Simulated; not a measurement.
**C3H4Se: one molecule under many settings**

Aim: run C3H4Se under a spread of inputs, and see what each costs and gives.

The runs use an electronic-structure code, Gaussian basis; the settings change from run to run.

## (1) The molecule

The geometry comes from an earlier relaxation with PBE0-D4 in a triple-zeta def2 set; it is a stationary point, not always the lowest conformer.

SMILES `C=C=C[SeH]`, 8 atoms, charge 0, spin multiplicity 1.

Atoms are counted from 1 here; the program's logs count them from 0.

Bond lengths: C1–C2 1.300 Å, C1–H5 1.086 Å, C1–H6 1.086 Å, C2–C3 1.298 Å, C3–Se4 1.911 Å, C3–H7 1.084 Å, Se4–H8 1.470 Å. Angles: C2–C1–H5 121.1°, C2–C1–H6 121.3°, H5–C1–H6 117.6°, C1–C2–C3 179.3°, C2–C3–Se4 121.7°, C2–C3–H7 121.6°, Se4–C3–H7 116.5°, C3–Se4–H8 94.7°.

## (2) r2SCAN/def2-mTZVPP

This run has rVV10 dispersion, the search for lower states set to off.

Contents of in.yaml:

```yaml
crystal:
  periodic: [false, false, false]
  atoms:
    - {symbol: C, position_ang: [-0.530110, 1.663458, -0.353222]}
    - {symbol: C, position_ang: [-0.048672, 0.524008, 0.045873]}
    - {symbol: C, position_ang: [0.439435, -0.615118, 0.430846]}
    - {symbol: Se, position_ang: [0.623813, -2.086327, -0.774461]}
    - {symbol: H, position_ang: [-1.581653, 1.902722, -0.228810]}
    - {symbol: H, position_ang: [0.103531, 2.410615, -0.820892]}
    - {symbol: H, position_ang: [0.842231, -0.753338, 1.427766]}
    - {symbol: H, position_ang: [0.243627, -3.103021, 0.217198]}
basis:
  gaussian: {orbitals: def2-mTZVPP}
hamiltonian: {xc: {name: r2SCAN}, dispersion: rvv10}
scf: {lower_state_search: off}
output: {forces: true}
```

On the command line:

```console
> dft run in.yaml --threads 2 --pin off --events-out ev --progress --plain --max-ram 4352MiB
```

What it wrote, cut to the lines that bear on the results:

```text
Functional definition: r2SCAN+rVV10
  name "r2SCAN+rVV10"
  cite "Furness, Kaplan, Ning, Perdew & Sun, J. Phys. Chem. Lett. 11, 8208 (2020) doi:10.1021/acs.jpclett.0c02405"
  cite "Furness, Kaplan, Ning, Perdew & Sun, J. Phys. Chem. Lett. 11, 9248 (2020) doi:10.1021/acs.jpclett.0c03077"
  cite "Vydrov & Van Voorhis, J. Chem. Phys. 133, 244103 (2010) doi:10.1063/1.3521275"
  cite "Sabatini, Gorni & de Gironcoli, Phys. Rev. B 87, 041108(R) (2013) doi:10.1103/PhysRevB.87.041108"
  cite "Ning et al., Phys. Rev. B 106, 075422 (2022) doi:10.1103/PhysRevB.106.075422"
  parent "r2scan"
[...]
1154 factors; their error is unknown
[...]
mean field -68520.12421946 eV, -2518.0681204568 hartree, gradient 8.8e-6 eV, S^2 0.000000; 0 other end points of the search recorded, 0 dependent functions left out
[...]
reference -68520.12422894 eV, -2518.0681208054 hartree; 28, 28 occupied and 85, 85 virtual orbitals, 1154 factors
Total energy: -68520.12422894 eV, -2518.0681208054 hartree
Atom 0 at    -0.530110     1.663458    -0.353222 Å, force    -0.031714     0.078290    -0.031398 eV/Å
Atom 1 at    -0.048672     0.524008     0.045873 Å, force    -0.005903     0.023339    -0.007459 eV/Å
Atom 2 at     0.439435    -0.615118     0.430846 Å, force    -0.000528     0.081204     0.183539 eV/Å
Atom 3 at     0.623813    -2.086327    -0.774461 Å, force     0.026540    -0.238920    -0.157684 eV/Å
Atom 4 at    -1.581653     1.902722    -0.228810 Å, force    -0.043464     0.022262     0.003271 eV/Å
Atom 5 at     0.103531     2.410615    -0.820892 Å, force     0.016878     0.043321    -0.023778 eV/Å
Atom 6 at     0.842231    -0.753338     1.427766 Å, force     0.027879    -0.028194     0.047546 eV/Å
Atom 7 at     0.243627    -3.103021     0.217198 Å, force     0.010313     0.018698    -0.014037 eV/Å
Dipole moment:    -0.064651     0.087372     0.177783 e Å
Checks for a lower state left out: stability, starts, cluster_reference, orbital_swaps, neighbouring_geometries, increment
```

Wall time 3.9 s (2 threads of Arm Neoverse V1, shared host).

Largest force 0.287 eV/Å, dipole 1.00 D.

## (3) RPBE/def2-TZVPP

Options: atoms shaken by 0.15 Å, D3(BJ) with three-body dispersion, relativity set to none.

Contents of in.yaml:

```yaml
crystal:
  periodic: [false, false, false]
  atoms:
    - {symbol: C, position_ang: [-0.503364, 1.549350, -0.509766]}
    - {symbol: C, position_ang: [-0.288269, 0.454369, -0.041482]}
    - {symbol: C, position_ang: [0.504058, -0.485283, 0.614007]}
    - {symbol: Se, position_ang: [0.688728, -2.296984, -0.689968]}
    - {symbol: H, position_ang: [-1.644875, 2.037530, -0.466443]}
    - {symbol: H, position_ang: [0.139716, 2.369252, -0.919892]}
    - {symbol: H, position_ang: [0.976610, -0.687797, 1.314387]}
    - {symbol: H, position_ang: [0.339725, -2.913394, 0.110711]}
basis:
  gaussian: {orbitals: def2-TZVPP}
hamiltonian: {xc: {name: RPBE}, dispersion: d3bjatm, pseudopotentials: {relativity: none}}
output: {forces: true}
```

Same command.

What it wrote, cut to the lines that bear on the results:

```text
Functional definition: RPBE
  name "RPBE"
  cite "Hammer, Hansen & Nørskov, Phys. Rev. B 59, 7413 (1999) doi:10.1103/PhysRevB.59.7413"
  cite "Perdew, Burke & Ernzerhof, Phys. Rev. Lett. 77, 3865 (1996) doi:10.1103/PhysRevLett.77.3865"
[...]
1163 factors; their error is unknown
[...]
mean field -68515.01195329 eV, -2517.8802481401 hartree, gradient 7.6e-6 eV, S^2 0.000000; 0 other end points of the search recorded, 0 dependent functions left out
[...]
reference -68515.01199343 eV, -2517.8802496156 hartree; 28, 28 occupied and 169, 169 virtual orbitals, 1163 factors
Total energy: -68515.92011987 eV, -2517.9136226464 hartree
Atom 0 at    -0.503364     1.549350    -0.509766 Å, force    -5.147610     9.390805    -3.196448 eV/Å
Atom 1 at    -0.288269     0.454369    -0.041482 Å, force     5.902569    -9.075004     6.215961 eV/Å
Atom 2 at     0.504058    -0.485283     0.614007 Å, force   -10.450907     3.162661   -16.496545 eV/Å
Atom 3 at     0.688728    -2.296984    -0.689968 Å, force     8.147035    16.333205   -17.618164 eV/Å
Atom 4 at    -1.644875     2.037530    -0.466443 Å, force     2.380350    -1.293525    -0.143835 eV/Å
Atom 5 at     0.139716     2.369252    -0.919892 Å, force     0.062529    -1.131972     0.112398 eV/Å
Atom 6 at     0.976610    -0.687797     1.314387 Å, force     7.372041    -2.702190    12.173788 eV/Å
Atom 7 at     0.339725    -2.913394     0.110711 Å, force    -8.266007   -14.683979    18.952844 eV/Å
Dipole moment:    -0.057538     0.296369     0.215008 e Å
```

Run time: 3 s. Hardware: 2 threads of Arm Neoverse V1, shared host.

Largest force 25.368 eV/Å, dipole 1.78 D.

## (4) MP2/def2-mTZVPP

This run has the search for lower states set to light.

Contents of in.yaml:

```yaml
crystal:
  periodic: [false, false, false]
  atoms:
    - {symbol: C, position_ang: [-0.530110, 1.663458, -0.353222]}
    - {symbol: C, position_ang: [-0.048672, 0.524008, 0.045873]}
    - {symbol: C, position_ang: [0.439435, -0.615118, 0.430846]}
    - {symbol: Se, position_ang: [0.623813, -2.086327, -0.774461]}
    - {symbol: H, position_ang: [-1.581653, 1.902722, -0.228810]}
    - {symbol: H, position_ang: [0.103531, 2.410615, -0.820892]}
    - {symbol: H, position_ang: [0.842231, -0.753338, 1.427766]}
    - {symbol: H, position_ang: [0.243627, -3.103021, 0.217198]}
basis:
  gaussian: {orbitals: def2-mTZVPP}
hamiltonian: {xc: {name: HF}}
correlation: {method: mp2}
scf: {lower_state_search: light}
```

The command is unchanged.

What it wrote:

```text
Functional definition: HF
  name "HF"
  cite "Fock, Z. Phys. 61, 126 (1930) doi:10.1007/BF01340294"
  parent pbe
  exchange = exact_x
  correlation = 0
1048 factors; integrals over basis functions are off by at most 1.2e-3 eV
mean field evaluation 1: about -68454.2107 eV, gradient 2.7e1 eV
mean field evaluation 2: about -68454.2236 eV, gradient 2.7e1 eV
mean field evaluation 4: about -68456.5394 eV, gradient 3.6e0 eV
mean field evaluation 8: about -68456.5863 eV, gradient 3.9e-4 eV
mean field -68456.58631460 eV, -2515.7331455209 hartree, gradient 4.7e-6 eV, S^2 0.000000; 0 other end points of the search recorded, 0 dependent functions left out
12 core orbitals not correlated: weight in the atoms' cores, before any rotation towards them, 1.000 or more for the frozen orbitals, at most 0.000 for the correlated occupied ones
reference -68456.58631460 eV, -2515.7331455209 hartree; 16, 16 occupied and 85, 85 virtual orbitals, 1048 factors
second order -17.17959231 eV of doubles, -0.00000000 eV of singles
Total energy: -68473.76590691 eV, -2516.3644838935 hartree
```

It took 1.4 s on 2 threads of Arm Neoverse V1, shared host.

## (5) BHLYP/def2-TZVPD

Options: atoms shaken by 0.08 Å, D4 dispersion.

Contents of in.yaml:

```yaml
crystal:
  periodic: [false, false, false]
  atoms:
    - {symbol: C, position_ang: [-0.582299, 1.684349, -0.304005]}
    - {symbol: C, position_ang: [-0.012512, 0.621117, 0.144573]}
    - {symbol: C, position_ang: [0.520055, -0.602959, 0.455157]}
    - {symbol: Se, position_ang: [0.686432, -2.178655, -0.783638]}
    - {symbol: H, position_ang: [-1.521867, 1.832796, -0.221046]}
    - {symbol: H, position_ang: [0.066316, 2.419350, -0.871294]}
    - {symbol: H, position_ang: [0.803013, -0.693791, 1.578919]}
    - {symbol: H, position_ang: [0.118162, -3.017771, 0.156719]}
basis:
  gaussian: {orbitals: def2-TZVPD}
hamiltonian: {xc: {name: BHLYP}, dispersion: d4}
output: {forces: true}
```

Launched as before.

What it wrote, cut to the lines that bear on the results:

```text
Functional definition: BHLYP
  name "BHLYP"
  cite "Becke, J. Chem. Phys. 98, 1372 (1993) doi:10.1063/1.464304"
  cite "Becke, Phys. Rev. A 38, 3098 (1988) doi:10.1103/PhysRevA.38.3098"
  cite "Lee, Yang & Parr, Phys. Rev. B 37, 785 (1988) doi:10.1103/PhysRevB.37.785"
[...]
1386 factors; their error is unknown
[...]
mean field -68521.60364491 eV, -2518.1224883393 hartree, gradient 1.9e-5 eV, S^2 0.000000; 0 other end points of the search recorded, 0 dependent functions left out
[...]
reference -68521.60382873 eV, -2518.1224950947 hartree; 28, 28 occupied and 176, 176 virtual orbitals, 1386 factors
Total energy: -68521.79300616 eV, -2518.1294472369 hartree
Atom 0 at    -0.582299     1.684349    -0.304005 Å, force     7.349568     0.263829    -1.568959 eV/Å
Atom 1 at    -0.012512     0.621117     0.144573 Å, force     1.535311    -4.999828     0.174130 eV/Å
Atom 2 at     0.520055    -0.602959     0.455157 Å, force    -1.233108     3.246788     1.259755 eV/Å
Atom 3 at     0.686432    -2.178655    -0.783638 Å, force     0.650411     2.868627    -0.198482 eV/Å
Atom 4 at    -1.521867     1.832796    -0.221046 Å, force    -6.172517     1.114903     0.512160 eV/Å
Atom 5 at     0.066316     2.419350    -0.871294 Å, force    -1.097747    -0.804439     1.008999 eV/Å
Atom 6 at     0.803013    -0.693791     1.578919 Å, force    -0.167255    -0.293294    -2.539935 eV/Å
Atom 7 at     0.118162    -3.017771     0.156719 Å, force    -0.864662    -1.396585     1.352332 eV/Å
Dipole moment:    -0.128044     0.080760     0.101443 e Å
```

Run time: 7 s. Hardware: 2 threads of Arm Neoverse V1, shared host; peak memory 0.52 GiB.

Largest force 7.520 eV/Å, dipole 0.88 D.

## (6) RPBE/ANO-RCC-VTZP

Set apart from the defaults: coordinates scaled by 1.12, D3(BJ) dispersion.

Contents of in.yaml:

```yaml
crystal:
  periodic: [false, false, false]
  atoms:
    - {symbol: C, position_ang: [-0.593723, 1.863073, -0.395609]}
    - {symbol: C, position_ang: [-0.054513, 0.586889, 0.051378]}
    - {symbol: C, position_ang: [0.492167, -0.688932, 0.482548]}
    - {symbol: Se, position_ang: [0.698670, -2.336686, -0.867397]}
    - {symbol: H, position_ang: [-1.771451, 2.131048, -0.256267]}
    - {symbol: H, position_ang: [0.115955, 2.699889, -0.919399]}
    - {symbol: H, position_ang: [0.943299, -0.843739, 1.599098]}
    - {symbol: H, position_ang: [0.272862, -3.475383, 0.243262]}
basis:
  gaussian: {orbitals: ANO-RCC-VTZP}
hamiltonian: {xc: {name: RPBE}, dispersion: d3bj}
output: {forces: true}
```

The command is unchanged.

What it wrote, cut to the lines that bear on the results:

```text
Functional definition: RPBE
  name "RPBE"
  cite "Hammer, Hansen & Nørskov, Phys. Rev. B 59, 7413 (1999) doi:10.1103/PhysRevB.59.7413"
  cite "Perdew, Burke & Ernzerhof, Phys. Rev. Lett. 77, 3865 (1996) doi:10.1103/PhysRevLett.77.3865"
[...]
1279 factors; their error is unknown
[...]
mean field -69293.74364538 eV, -2546.4981099814 hartree, gradient 1.7e-5 eV, S^2 0.000000; 0 other end points of the search recorded, 0 dependent functions left out
[...]
reference -69293.74370835 eV, -2546.4981122955 hartree; 28, 28 occupied and 161, 161 virtual orbitals, 1279 factors
Total energy: -69294.55981186 eV, -2546.5281035463 hartree
Relativity: scalar
Atom 0 at    -0.593723     1.863073    -0.395609 Å, force     1.052021    -2.539752     0.834182 eV/Å
Atom 1 at    -0.054513     0.586889     0.051378 Å, force     0.162616    -0.384879    -0.050770 eV/Å
Atom 2 at     0.492167    -0.688932     0.482548 Å, force    -1.093622     3.471182    -0.422858 eV/Å
Atom 3 at     0.698670    -2.336686    -0.867397 Å, force    -0.798878     0.396236     2.815575 eV/Å
Atom 4 at    -1.771451     2.131048    -0.256267 Å, force     2.891293    -0.768128    -0.279528 eV/Å
Atom 5 at     0.115955     2.699889    -0.919399 Å, force    -1.650078    -2.133544     1.314486 eV/Å
Atom 6 at     0.943299    -0.843739     1.599098 Å, force    -1.114309     0.366189    -2.803283 eV/Å
Atom 7 at     0.272862    -3.475383     0.243262 Å, force     0.550956     1.592696    -1.407804 eV/Å
Dipole moment:    -0.042045     0.100849     0.093855 e Å
```

Wall time 7 s (2 threads of Arm Neoverse V1, shared host); peak memory 0.29 GiB.

Largest force 3.664 eV/Å, dipole 0.69 D.

(Part 1 of 2 ends here.)
